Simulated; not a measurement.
# Ir: a listed cell, distorted in several ways, part 2 of 2

A set of self-consistent runs on Ir under random distortions, further strains and shifts, distortions that keep the symmetry, other functionals, to map its energy surface near the listed cell.

DFT PBE, scalar-relativistic, plane waves, PAW.

## Step 6: A distortion of lower symmetry

Against the listed cell: strain xx, yy, zz, yz, xz, xy = +2.8, +2.8, +2.8, -2.0, -2.0, +2.0 %.

File input.yaml:

```yaml
crystal:
  lattice:
    - [0.0, 1.935499131, 1.935499131]
    - [1.935499131, 0.0, 1.935499131]
    - [2.012287131, 2.012287131, -0.076788]
  atoms:
    - { symbol: Ir, position: [0.0, 0.0, 0.0] }
basis:
  ecutwfc: 420
kpoints:
  mp_grid: { grid: [18, 18, 16] }
hamiltonian:
  xc: pbe
scf:
  occupations: { method: gaussian, width: 0.1 }
output:
  forces: true
  stress: true
  eigenvalues: true
```

On the command line:

```console
$ dft run input.yaml --threads 1 --pin off --max-ram 1331MiB --backend cpu --events-out ev --progress --plain --runs-dir out
```

Output, shortened:

```text
Warning: crystal.symmetry: narrowed to the stabiliser of the k-point mesh — unitary ops 12 → 4; excluded 8 operations that carry a point of the 18×18×16 mesh (shift [0, 0, 0]) off the mesh (the run samples exactly the mesh kpoints.mp_grid names, as under crystal.symmetry.detect: false, [...]
Warning: RAYON_NUM_THREADS=1 ignored (pool sized by the plan → 1); use --threads N
[...]
Pseudopotentials: kind: paw
Pseudopotential: Ir, paw, valence charge 17, recommended cutoff 420 eV (normal), Ir.paw
Functional definition: PBE
[...]
Crystal: 1 atoms, lattice volume = 15.364 Å³
Basis set: ecut = 420 eV, 295 PW (Γ), exchange–correlation on 40×40×40 points (8 copies of the dense FFT grid, shifted against one another)
Bands: 13, of which v1, the nominal top of the filled ones, is band 9 counted from 1 (8 counted from 0)
Symmetry: 4 space group operations
k-points: 1379 of 5184
[...]
SCF iter   1: F=—  HF=-11935.218732 eV  |F-HF|=—  |Δ(HF+E_count)|=         —  Δρ=4.41e-3  dr2=5.23e-4  ethr=1.77e-3  ⟨swp⟩=5.0  Hψ=89433  notcnv=0
[...]
SCF iter   6: F=-11935.219715 eV  HF=-11935.219715 eV  |F-HF|=4.06e-10  |Δ(HF+E_count)|=   1.22e-8  Δρ=2.69e-6  dr2=7.62e-10  ethr=3.30e-10  ⟨swp⟩=3.1  Hψ=63436  notcnv=0
[...]
SCF converged after 6 iterations
Free energy (F): -11935.219715 eV
[...]
E sigma→0 (E₀):  -11935.217116 eV
Entropy (-TS):   -0.005199 eV (-5.199 meV/atom)
Fermi energy:    23.241951 eV
[...]
--- Forces (eV/Å), atoms counted from 1 ---
  atom   1  Ir     0.00000000     0.00000000     0.00000000
[...]
--- Stress (GPa, compression-positive) ---
      -15.878440      -7.524732       7.827769
       -7.524732     -15.878440       7.827769
        7.827770       7.827770     -16.029262
  P = ⅓ Tr σ = -15.9287 GPa (-159.287 kbar)
--- Band table (eV; the first three rows and the last of 1379) ---
  k-point 0: bands = ["-69.3815", "-25.9584", "-25.9229", "-25.9205", "12.9862", "19.3146", "20.0328", "20.0335", "22.2563", "22.2571", "37.0013", "41.0526", "42.7532"]
[...]
```

It took 6.6 s on 1 thread of an x86-64 CPU, shared host; peak memory 0.59 GiB.

## Step 7: Another functional, on a distorted cell: r2SCAN

Against the listed cell: strain xx, yy, zz, yz, xz, xy = +3.9, +3.9, +3.9, +0.0, +0.0, +0.0 %.

File input.yaml:

```yaml
crystal:
  lattice:
    - [0.0, 1.995048225, 1.995048225]
    - [1.995048225, 0.0, 1.995048225]
    - [1.995048225, 1.995048225, 0.0]
  atoms:
    - { symbol: Ir, position: [0.0, 0.0, 0.0] }
basis:
  ecutwfc: 500
kpoints:
  mp_grid: { grid: [18, 18, 18] }
hamiltonian:
  xc: r2scan
scf:
  occupations: { method: gaussian, width: 0.1 }
output:
  forces: true
  stress: true
  eigenvalues: true
```

On the command line:

```console
$ dft run input.yaml --threads 1 --pin off --max-ram 1331MiB --backend cpu --events-out ev --progress --plain --runs-dir out
```

Output, shortened:

```text
Warning: RAYON_NUM_THREADS=1 ignored (pool sized by the plan → 1); use --threads N
[...]
Pseudopotentials: kind: paw
Pseudopotential: Ir, paw, valence charge 17, recommended cutoff 500 eV (meta_gga), Ir.paw
Functional definition: r2SCAN
[...]
Crystal: 1 atoms, lattice volume = 15.881 Å³
Basis set: ecut = 500 eV, 411 PW (Γ), exchange–correlation on 96×96×96 points (64 copies of the dense FFT grid, shifted against one another)
Bands: 13, of which v1, the nominal top of the filled ones, is band 9 counted from 1 (8 counted from 0)
Symmetry: 48 space group operations
Space group: Fm-3m (ITA 225), of the structure as read, at distance tolerance 2.5e-5 Å
k-points: 195 of 5832
[...]
SCF iter   1: F=—  HF=-11948.519936 eV  |F-HF|=—  |Δ(HF+E_count)|=         —  Δρ=1.04e-2  dr2=6.34e-3  dr2_τ=2.46e-2  ethr=1.77e-3  ⟨swp⟩=5.0  Hψ=14767  notcnv=0
[...]
SCF iter   6: F=-11948.540930 eV  HF=-11948.540930 eV  |F-HF|=2.19e-8  |Δ(HF+E_count)|=   2.37e-7  Δρ=1.70e-5  dr2=3.04e-8  dr2_τ=1.95e-9  ethr=5.88e-10  ⟨swp⟩=6.0  Hψ=10922  notcnv=0
[...]
SCF converged after 6 iterations
Free energy (F): -11948.540930 eV
[...]
E sigma→0 (E₀):  -11948.537829 eV
Entropy (-TS):   -0.006201 eV (-6.201 meV/atom)
Fermi energy:    22.061355 eV
[...]
--- Forces (eV/Å), atoms counted from 1 ---
  atom   1  Ir    -0.00000000     0.00000000    -0.00000000
[...]
--- Stress (GPa, compression-positive) ---
      -31.707783       0.000000       0.000000
        0.000000     -31.707783       0.000000
        0.000000      -0.000000     -31.707783
  P = ⅓ Tr σ = -31.7078 GPa (-317.078 kbar)
--- Band table (eV; the first three rows and the last of 195) ---
  k-point 0: bands = ["-72.5721", "-28.5069", "-28.5069", "-28.5069", "11.7448", "18.6866", "18.6866", "18.6866", "20.9277", "20.9277", "36.5880", "41.7304", "41.7304"]
[...]
```

Run time: 2.5 s. Hardware: 1 thread of an x86-64 CPU, shared host; peak memory 0.43 GiB.

## Step 8: A random distortion, cell strained

What differs from the listed cell: strain xx, yy, zz, yz, xz, xy = -1.8, -3.2, -7.0, +0.9, -0.7, +0.2 %.

File input.yaml:

```yaml
crystal:
  lattice:
    - [-0.010155213, 1.874875005, 1.802175966]
    - [1.872532971, 0.019561743, 1.77245901]
    - [1.88860086, 1.861225938, 0.003493854]
  atoms:
    - { symbol: Ir, position: [0.0, 0.0, 0.0] }
basis:
  ecutwfc: 420
kpoints:
  mp_grid: { grid: [18, 18, 18] }
hamiltonian:
  xc: pbe
scf:
  occupations: { method: gaussian, width: 0.1 }
output:
  forces: true
  stress: true
  eigenvalues: true
```

On the command line:

```console
$ dft run input.yaml --threads 1 --pin off --max-ram 1331MiB --backend cpu --events-out ev --progress --plain --runs-dir out
```

Output, shortened:

```text
Warning: RAYON_NUM_THREADS=1 ignored (pool sized by the plan → 1); use --threads N
[...]
Pseudopotentials: kind: paw
Pseudopotential: Ir, paw, valence charge 17, recommended cutoff 420 eV (normal), Ir.paw
Functional definition: PBE
[...]
Crystal: 1 atoms, lattice volume = 12.512 Å³
Basis set: ecut = 420 eV, 257 PW (Γ), exchange–correlation on 36×36×36 points (8 copies of the dense FFT grid, shifted against one another)
Bands: 13, of which v1, the nominal top of the filled ones, is band 9 counted from 1 (8 counted from 0)
Symmetry: 2 space group operations
Space group: P-1 (ITA 2), of the structure as read, at distance tolerance 2.3e-5 Å
k-points: 2920 of 5832
[...]
SCF iter   1: F=—  HF=-11934.873308 eV  |F-HF|=—  |Δ(HF+E_count)|=         —  Δρ=5.17e-3  dr2=8.64e-4  ethr=1.77e-3  ⟨swp⟩=5.0  Hψ=193973  notcnv=0
[...]
SCF iter   6: F=-11934.873044 eV  HF=-11934.873044 eV  |F-HF|=3.15e-10  |Δ(HF+E_count)|=   1.87e-9  Δρ=2.37e-6  dr2=5.10e-10  ethr=6.10e-11  ⟨swp⟩=3.3  Hψ=127620  notcnv=0
[...]
SCF converged after 6 iterations
Free energy (F): -11934.873044 eV
[...]
E sigma→0 (E₀):  -11934.870934 eV
Entropy (-TS):   -0.004219 eV (-4.219 meV/atom)
Fermi energy:    30.092188 eV
[...]
--- Forces (eV/Å), atoms counted from 1 ---
  atom   1  Ir     0.00000000     0.00000000     0.00000000
[...]
--- Stress (GPa, compression-positive) ---
       62.670890      -1.102253       6.415191
       -1.102253      71.317123      -8.778133
        6.415191      -8.778133      91.631904
  P = ⅓ Tr σ = 75.2066 GPa (752.066 kbar)
--- Band table (eV; the first three rows and the last of 2920) ---
  k-point 0: bands = ["-63.2127", "-19.5722", "-19.5563", "-19.5035", "17.5841", "25.0028", "25.2210", "25.9250", "28.1271", "29.1137", "43.2490", "48.5652", "49.0494"]
[...]
```

It took 15 s on 1 thread of an x86-64 CPU, shared host; peak memory 0.79 GiB.

## Step 9: A distortion of lower symmetry

Against the listed cell: strain xx, yy, zz, yz, xz, xy = -3.8, +5.2, +5.2, +0.0, +0.0, +0.0 %.

File input.yaml:

```yaml
crystal:
  lattice:
    - [0.0, 2.019063672, 2.019063672]
    - [1.846290672, 0.0, 2.019063672]
    - [1.846290672, 2.019063672, 0.0]
  atoms:
    - { symbol: Ir, position: [0.0, 0.0, 0.0] }
basis:
  ecutwfc: 420
kpoints:
  mp_grid: { grid: [16, 16, 16] }
hamiltonian:
  xc: pbe
scf:
  occupations: { method: gaussian, width: 0.1 }
output:
  forces: true
  stress: true
  eigenvalues: true
```

On the command line:

```console
$ dft run input.yaml --threads 1 --pin off --max-ram 1331MiB --backend cpu --events-out ev --progress --plain --runs-dir out
```

Output, shortened:

```text
Warning: RAYON_NUM_THREADS=1 ignored (pool sized by the plan → 1); use --threads N
[...]
Pseudopotentials: kind: paw
Pseudopotential: Ir, paw, valence charge 17, recommended cutoff 420 eV (normal), Ir.paw
Functional definition: PBE
[...]
Crystal: 1 atoms, lattice volume = 15.053 Å³
Basis set: ecut = 420 eV, 307 PW (Γ), exchange–correlation on 40×40×40 points (8 copies of the dense FFT grid, shifted against one another)
Bands: 13, of which v1, the nominal top of the filled ones, is band 9 counted from 1 (8 counted from 0)
Symmetry: 16 space group operations
Space group: I4/mmm (ITA 139), of the structure as read, at distance tolerance 2.5e-5 Å
k-points: 349 of 4096
[...]
SCF iter   1: F=—  HF=-11935.207891 eV  |F-HF|=—  |Δ(HF+E_count)|=         —  Δρ=5.07e-3  dr2=6.07e-4  ethr=1.77e-3  ⟨swp⟩=5.0  Hψ=22609  notcnv=0
[...]
SCF iter   6: F=-11935.208906 eV  HF=-11935.208906 eV  |F-HF|=5.40e-10  |Δ(HF+E_count)|=   1.49e-8  Δρ=3.13e-6  dr2=9.32e-10  ethr=2.47e-10  ⟨swp⟩=3.1  Hψ=16042  notcnv=0
[...]
SCF converged after 6 iterations
Free energy (F): -11935.208906 eV
[...]
E sigma→0 (E₀):  -11935.205441 eV
Entropy (-TS):   -0.006930 eV (-6.930 meV/atom)
Fermi energy:    23.851029 eV
[...]
--- Forces (eV/Å), atoms counted from 1 ---
  atom   1  Ir     0.00000000     0.00000000     0.00000000
[...]
--- Stress (GPa, compression-positive) ---
        6.717956       0.000000       0.000000
        0.000000     -18.704391      -0.000000
        0.000000       0.000000     -18.704391
  P = ⅓ Tr σ = -10.2303 GPa (-102.303 kbar)
--- Band table (eV; the first three rows and the last of 349) ---
  k-point 0: bands = ["-68.7984", "-25.3623", "-25.3623", "-25.2922", "13.3998", "20.0644", "20.0644", "21.0644", "22.0779", "23.3700", "37.7776", "41.9634", "41.9634"]
[...]
```

Wall time 2 s (1 thread of an x86-64 CPU, shared host); peak memory 0.39 GiB.

## Step 10: All points side by side

The summary covers parts 1 to 2.

```
step                                             case  energy (meV/atom)  pressure (GPa)  largest force (eV/Å)  gap on the mesh (eV)
   2             a distortion that keeps the symmetry               +0.0             5.1                  0.00                  0.00
   3                   a distortion of lower symmetry            +162.3*           -20.8                  0.00                  0.00
   4                  a change within the space group               +7.9            -8.7                  0.00                  0.00
   5                   a distortion of lower symmetry              +9.9*            -1.4                  0.00                  0.00
   6                   a distortion of lower symmetry             +90.4*           -15.9                  0.00                  0.00
   7  another functional, on a distorted cell: r2SCAN                n/a           -31.7                  0.00                  0.00
   8               a random distortion, cell strained             +436.6            75.2                  0.00                  0.00
   9                   a distortion of lower symmetry            +102.1*           -10.2                  0.00                  0.00
```

Energies are counted from step 2, with the smearing taken to zero; a star marks another k mesh, which can shift energies by itself, so starred rows don't rank against the others. Other atoms or functionals have another zero of energy (n/a). A gap of 0.00 means none on the mesh at this level.

With one atom in the cell, moving it shifts the whole crystal, so no force arises from that. The distorted cells of the listed formula and level show no gap on the mesh. Spin-orbit coupling is left out for Ir.
